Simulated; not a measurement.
# BN: a strain scan

The task, for BN: strain the cell along the Voigt pattern (1, -1, 0, 0, 0, 0).

Program: an electronic-structure code. Level of theory: DFT PBE+D3(BJ), scalar-relativistic, plane waves, PAW. These are calculated values, not measurements.

### Step 1. The system as given

It takes space group Fmm2 (No. 42, orthorhombic). The conventional cell has a = 2.503 Å, b = 6.991 Å, c = 4.332 Å, α = 90.00°, β = 90.00°, γ = 90.00°. B (site symmetry mm2) is surrounded by 3 N at 1.44 Å. N (site symmetry mm2) is surrounded by 3 B at 1.44 Å.

Structure file:

```
CELL_PARAMETERS angstrom
0.00000 3.49532 2.16609
1.25163 0.00000 2.16609
1.25163 3.49532 0.00000
ATOMIC_POSITIONS crystal
B 0.00005 0.00005 0.99995
N 0.66665 0.66665 0.33335
```

It goes back to an entry of the Materials Project, which need not be the stable form.

The cell is taken as given, not relaxed at this level.

### Step 2. The reference: the undisturbed cell on the scan's mesh

input.yaml

```yaml
crystal:
  lattice:
    - [0.0, 3.49531583, 2.16609124]
    - [1.2516321, 0.0, 2.16609124]
    - [1.2516321, 3.49531583, 0.0]
  atoms:
    - { symbol: B, position: [4.865e-05, 4.865e-05, 0.99995135] }
    - { symbol: "N", position: [0.66665134, 0.66665134, 0.33334866] }
basis:
  ecutwfc: 420
kpoints:
  mp_grid: { grid: [12, 12, 12] }
hamiltonian:
  xc: pbe
  dispersion: d3bj
scf:
  occupations: { method: cold, width: 0.4 }
output:
  forces: true
  stress: true
  eigenvalues: true
```

Launch:

```sh
> dft run input.yaml --threads 1 --pin off --max-ram 2560MiB --backend cpu --events-out ev --progress --plain --runs-dir out
```

Standard output, shortened:

```text
Warning: RAYON_NUM_THREADS=1 ignored (pool sized by the plan → 1); use --threads N
[...]
Pseudopotentials: kind: paw
Pseudopotential: B, paw, valence charge 3, recommended cutoff 420 eV (normal), B.paw
Pseudopotential: N, paw, valence charge 5, recommended cutoff 420 eV (normal), N.paw
Functional definition: PBE
[...]
Crystal: 2 atoms, lattice volume = 18.953 Å³
Basis set: ecut = 420 eV, 365 PW (Γ), exchange–correlation on 60×36×50 points (8 copies of the dense FFT grid, shifted against one another)
Bands: 8, of which v1, the nominal top of the filled ones, is band 4 counted from 1 (3 counted from 0)
Symmetry: 4 space group operations
Space group: Fmm2 (ITA 42), of the structure as read, at distance tolerance 2.7e-5 Å
k-points: 280 of 1728 (time reversal used)
[...]
SCF iter   1: F=—  HF=-542.678545 eV  |F-HF|=—  |Δ(HF+E_count)|=         —  Δρ=1.84e-3  dr2=2.60e-4  ethr=1.77e-3  ⟨swp⟩=5.1  Hψ=14591  notcnv=0
[...]
SCF iter   5: F=-542.679586 eV  HF=-542.679585 eV  |F-HF|=2.34e-7  |Δ(HF+E_count)|=   6.91e-6  S|Δr|=    0.00e0  Δρ=2.68e-5  dr2=4.19e-8  ethr=1.25e-9  ⟨swp⟩=5.2  Hψ=11265  notcnv=0
[...]
SCF converged after 5 iterations
Stability not checked: this state was not tested for a lower state beside it, because cold or Methfessel-Paxton smearing, or corrected tetrahedra, fill the levels in a way that the test cannot read (fill_not_monotonic; see scf.lower_state_search)
Free energy (F): -542.679586 eV
[...]
E sigma→0 (E₀):  -542.679586 eV
Fermi energy:    6.576080 eV
Step filling:    the computed levels leave a gap of 3.8526 eV = 9.6 smearing widths at the electron count; against every level under it full and every level over it empty, smearing changes F+E_penalty+E_count by -3.27e-13 meV and its σ→0 estimate by -2.30e-11 meV
[...]
--- Forces (eV/Å), atoms counted from 1 ---
  atom   1  B     -0.00000000     0.00000000     0.00941965
  atom   2  N      0.00000000    -0.00000000    -0.00941712
[...]
--- Stress (GPa, compression-positive) ---
        1.711222       0.000000       0.000000
        0.000000      -1.013820      -0.000000
        0.000000      -0.000000       1.751871
  P = ⅓ Tr σ = 0.8164 GPa (8.164 kbar)
--- Band table (eV; the first three rows and the last of 280) ---
  k-point 0: bands = ["-13.5333", "-0.1497", "2.9126", "2.9201", "9.1953", "15.8697", "15.9293", "17.2928"]
[...]
```

Wall time 7.3 s (1 thread of Intel Xeon at 2.50GHz (Skylake/Cascade Lake), shared host); peak memory 0.36 GiB.

Reference values: F = -542.6796 eV; pressure 0.82 GPa; largest force 0.009 eV/Å; gap on the mesh 3.85 eV.

### Step 3. The scan: a strain scan

The cell is strained by ε times the Voigt pattern (1, -1, 0, 0, 0, 0) (xx, yy, zz, yz, xz, xy; engineering shear), with fractional coordinates fixed (clamped ions). The stress on the pattern is the sum of the stress components weighted by it, tension positive.

### Step 4. Point ε = -0.1500

input.yaml, as its differences from that of step 2:

```diff
@@ -2,5 +2,5 @@
   lattice:
-    - [0.0, 3.49531583, 2.16609124]
-    - [1.2516321, 0.0, 2.16609124]
-    - [1.2516321, 3.49531583, 0.0]
+    - [0.0, 4.0196132045, 2.16609124]
+    - [1.063887285, 0.0, 2.16609124]
+    - [1.063887285, 4.0196132045, 0.0]
   atoms:
```

Launch:

```sh
> dft run input.yaml --threads 1 --pin off --max-ram 2560MiB --backend cpu --events-out ev --progress --plain --runs-dir out
```

Standard output, shortened:

```text
Warning: RAYON_NUM_THREADS=1 ignored (pool sized by the plan → 1); use --threads N
[...]
Pseudopotentials: kind: paw
Pseudopotential: B, paw, valence charge 3, recommended cutoff 420 eV (normal), B.paw
Pseudopotential: N, paw, valence charge 5, recommended cutoff 420 eV (normal), N.paw
Functional definition: PBE
[...]
Crystal: 2 atoms, lattice volume = 18.526 Å³
Basis set: ecut = 420 eV, 345 PW (Γ), FFT grids on a1−a2−a3, a2, a3, exchange–correlation on 40×36×60 points (8 copies of the dense FFT grid, shifted against one another)
Bands: 8, of which v1, the nominal top of the filled ones, is band 4 counted from 1 (3 counted from 0)
Symmetry: 4 space group operations
Space group: Fmm2 (ITA 42), of the structure as read, at distance tolerance 2.6e-5 Å
k-points: 280 of 1728 (time reversal used)
[...]
Free energy (F): -540.978938 eV
[...]
E sigma→0 (E₀):  -540.978938 eV
Fermi energy:    6.754005 eV
Step filling:    the computed levels leave a gap of 3.9612 eV = 9.9 smearing widths at the electron count; against every level under it full and every level over it empty, smearing changes F+E_penalty+E_count by -3.37e-13 meV and its σ→0 estimate by -1.62e-11 meV
[...]
--- Forces (eV/Å), atoms counted from 1 ---
  atom   1  B      0.00000000    -0.00000000    -4.76962625
  atom   2  N      0.00000000     0.00000000     4.76950953
[...]
--- Stress (GPa, compression-positive) ---
      188.232383       0.000000      -0.000000
        0.000000      -2.140562       0.000000
       -0.000000       0.000000      40.681805
  P = ⅓ Tr σ = 75.5912 GPa (755.912 kbar)
--- Band table (eV; the first three rows and the last of 280) ---
  k-point 0: bands = ["-14.9654", "-2.0486", "2.4881", "4.3773", "8.3858", "14.6701", "19.1706", "20.6187"]
[...]
```

Wall time 7.6 s (1 thread of Intel Xeon at 2.50GHz (Skylake/Cascade Lake), shared host); peak memory 0.36 GiB.

### Step 5. Point ε = 0.1125

input.yaml, as its differences from that of step 4:

```diff
@@ -2,5 +2,5 @@
   lattice:
-    - [0.0, 4.0196132045, 2.16609124]
-    - [1.063887285, 0.0, 2.16609124]
-    - [1.063887285, 4.0196132045, 0.0]
+    - [0.0, 3.1020927991, 2.16609124]
+    - [1.3924407112, 0.0, 2.16609124]
+    - [1.3924407112, 3.1020927991, 0.0]
   atoms:
```

Launch:

```sh
> dft run input.yaml --threads 1 --pin off --max-ram 2560MiB --backend cpu --events-out ev --progress --plain --runs-dir out
```

Standard output, shortened:

```text
Warning: RAYON_NUM_THREADS=1 ignored (pool sized by the plan → 1); use --threads N
[...]
Pseudopotentials: kind: paw
Pseudopotential: B, paw, valence charge 3, recommended cutoff 420 eV (normal), B.paw
Pseudopotential: N, paw, valence charge 5, recommended cutoff 420 eV (normal), N.paw
Functional definition: PBE
[...]
Crystal: 2 atoms, lattice volume = 18.713 Å³
Basis set: ecut = 420 eV, 373 PW (Γ), exchange–correlation on 54×36×48 points (8 copies of the dense FFT grid, shifted against one another)
Bands: 8, of which v1, the nominal top of the filled ones, is band 4 counted from 1 (3 counted from 0)
Symmetry: 4 space group operations
Space group: Fmm2 (ITA 42), of the structure as read, at distance tolerance 2.7e-5 Å
k-points: 280 of 1728 (time reversal used)
[...]
SCF iter   1: F=—  HF=-542.182218 eV  |F-HF|=—  |Δ(HF+E_count)|=         —  Δρ=2.19e-3  dr2=5.11e-4  ethr=1.77e-3  ⟨swp⟩=5.2  Hψ=14436  notcnv=0
[...]
Free energy (F): -542.183134 eV
F+E_penalty+E_count: -542.183134 eV  (lagrangian_ev)
[...]
E sigma→0 (E₀):  -542.183134 eV
Fermi energy:    6.878533 eV
Step filling:    the computed levels leave a gap of 2.8333 eV = 7.1 smearing widths at the electron count; against every level under it full and every level over it empty, smearing changes F+E_penalty+E_count by -7.31e-9 meV and its σ→0 estimate by -7.55e-7 meV
[...]
--- Forces (eV/Å), atoms counted from 1 ---
  atom   1  B     -0.00000000     0.00000000     0.49860587
  atom   2  N      0.00000000    -0.00000000    -0.49858953
[...]
--- Stress (GPa, compression-positive) ---
      -74.470807       0.000000       0.000000
        0.000000       2.179547      -0.000000
        0.000000      -0.000000     -13.429412
  P = ⅓ Tr σ = -28.5736 GPa (-285.736 kbar)
--- Band table (eV; the first three rows and the last of 280) ---
  k-point 0: bands = ["-12.4706", "1.6997", "3.1039", "3.1669", "9.8212", "14.1515", "15.1801", "15.8389"]
[...]
```

It took 8.6 s on 1 thread of Intel Xeon at 2.50GHz (Skylake/Cascade Lake), shared host; peak memory 0.36 GiB.

### Step 6. At ε = -0.0750

input.yaml, as its differences from that of step 5:

```diff
@@ -2,5 +2,5 @@
   lattice:
-    - [0.0, 3.1020927991, 2.16609124]
-    - [1.3924407112, 0.0, 2.16609124]
-    - [1.3924407112, 3.1020927991, 0.0]
+    - [0.0, 3.7574645172, 2.16609124]
+    - [1.1577596925, 0.0, 2.16609124]
+    - [1.1577596925, 3.7574645172, 0.0]
   atoms:
```

Launch:

```sh
> dft run input.yaml --threads 1 --pin off --max-ram 2560MiB --backend cpu --events-out ev --progress --plain --runs-dir out
```

Standard output, shortened:

```text
Warning: RAYON_NUM_THREADS=1 ignored (pool sized by the plan → 1); use --threads N
[...]
Pseudopotentials: kind: paw
Pseudopotential: B, paw, valence charge 3, recommended cutoff 420 eV (normal), B.paw
Pseudopotential: N, paw, valence charge 5, recommended cutoff 420 eV (normal), N.paw
Functional definition: PBE
[...]
Crystal: 2 atoms, lattice volume = 18.846 Å³
Basis set: ecut = 420 eV, 365 PW (Γ), exchange–correlation on 60×36×54 points (8 copies of the dense FFT grid, shifted against one another)
Bands: 8, of which v1, the nominal top of the filled ones, is band 4 counted from 1 (3 counted from 0)
Symmetry: 4 space group operations
Space group: Fmm2 (ITA 42), of the structure as read, at distance tolerance 2.7e-5 Å
k-points: 280 of 1728 (time reversal used)
[...]
SCF iter   1: F=—  HF=-542.305201 eV  |F-HF|=—  |Δ(HF+E_count)|=         —  Δρ=2.78e-3  dr2=7.77e-4  ethr=1.77e-3  ⟨swp⟩=5.5  Hψ=14815  notcnv=0
[...]
Free energy (F): -542.306646 eV
[...]
E sigma→0 (E₀):  -542.306646 eV
Fermi energy:    6.620593 eV
Step filling:    the computed levels leave a gap of 4.0476 eV = 10.1 smearing widths at the electron count; against every level under it full and every level over it empty, smearing changes F+E_penalty+E_count by -1.77e-14 meV and its σ→0 estimate by -1.86e-12 meV
[...]
--- Forces (eV/Å), atoms counted from 1 ---
  atom   1  B     -0.00000000     0.00000000    -1.56575295
  atom   2  N      0.00000000     0.00000000     1.56575754
[...]
--- Stress (GPa, compression-positive) ---
       80.370484      -0.000000       0.000000
       -0.000000      -1.893050      -0.000000
        0.000000      -0.000000      17.462369
  P = ⅓ Tr σ = 31.9799 GPa (319.799 kbar)
--- Band table (eV; the first three rows and the last of 280) ---
  k-point 0: bands = ["-14.2494", "-1.1531", "2.7385", "3.3374", "8.7435", "15.4351", "17.8665", "18.3285"]
[...]
```

It took 9.3 s on 1 thread of Intel Xeon at 2.50GHz (Skylake/Cascade Lake), shared host; peak memory 0.37 GiB.

### Step 7. At ε = 0.0375

input.yaml, as its differences from that of step 6:

```diff
@@ -2,5 +2,5 @@
   lattice:
-    - [0.0, 3.7574645172, 2.16609124]
-    - [1.1577596925, 0.0, 2.16609124]
-    - [1.1577596925, 3.7574645172, 0.0]
+    - [0.0, 3.3642414864, 2.16609124]
+    - [1.2985683038, 0.0, 2.16609124]
+    - [1.2985683038, 3.3642414864, 0.0]
   atoms:
```

Launch:

```sh
> dft run input.yaml --threads 1 --pin off --max-ram 2560MiB --backend cpu --events-out ev --progress --plain --runs-dir out
```

Standard output, shortened:

```text
[...]
SCF converged after 5 iterations
Stability not checked: this state was not tested for a lower state beside it, because cold or Methfessel-Paxton smearing, or corrected tetrahedra, fill the levels in a way that the test cannot read (fill_not_monotonic; see scf.lower_state_search)
Free energy (F): -542.622964 eV
[...]
E sigma→0 (E₀):  -542.622964 eV
Fermi energy:    6.615374 eV
Step filling:    the computed levels leave a gap of 3.6419 eV = 9.1 smearing widths at the electron count; against every level under it full and every level over it empty, smearing changes F+E_penalty+E_count by -5.56e-12 meV and its σ→0 estimate by -3.41e-10 meV
[...]
--- Forces (eV/Å), atoms counted from 1 ---
  atom   1  B      0.00000000     0.00000000     0.36585727
  atom   2  N      0.00000000     0.00000000    -0.36585016
[...]
--- Stress (GPa, compression-positive) ---
      -28.395225       0.000000       0.000000
        0.000000      -0.246149       0.000000
        0.000000       0.000000      -3.994456
  P = ⅓ Tr σ = -10.8786 GPa (-108.786 kbar)
--- Band table (eV; the first three rows and the last of 280) ---
  k-point 0: bands = ["-13.1766", "0.4130", "2.8862", "2.9908", "9.4388", "15.2017", "15.7301", "16.7825"]
[...]
```

Run time: 8.3 s. Hardware: 1 thread of Intel Xeon at 2.50GHz (Skylake/Cascade Lake), shared host; peak memory 0.36 GiB.

(Part 1 of 2 ends here.)
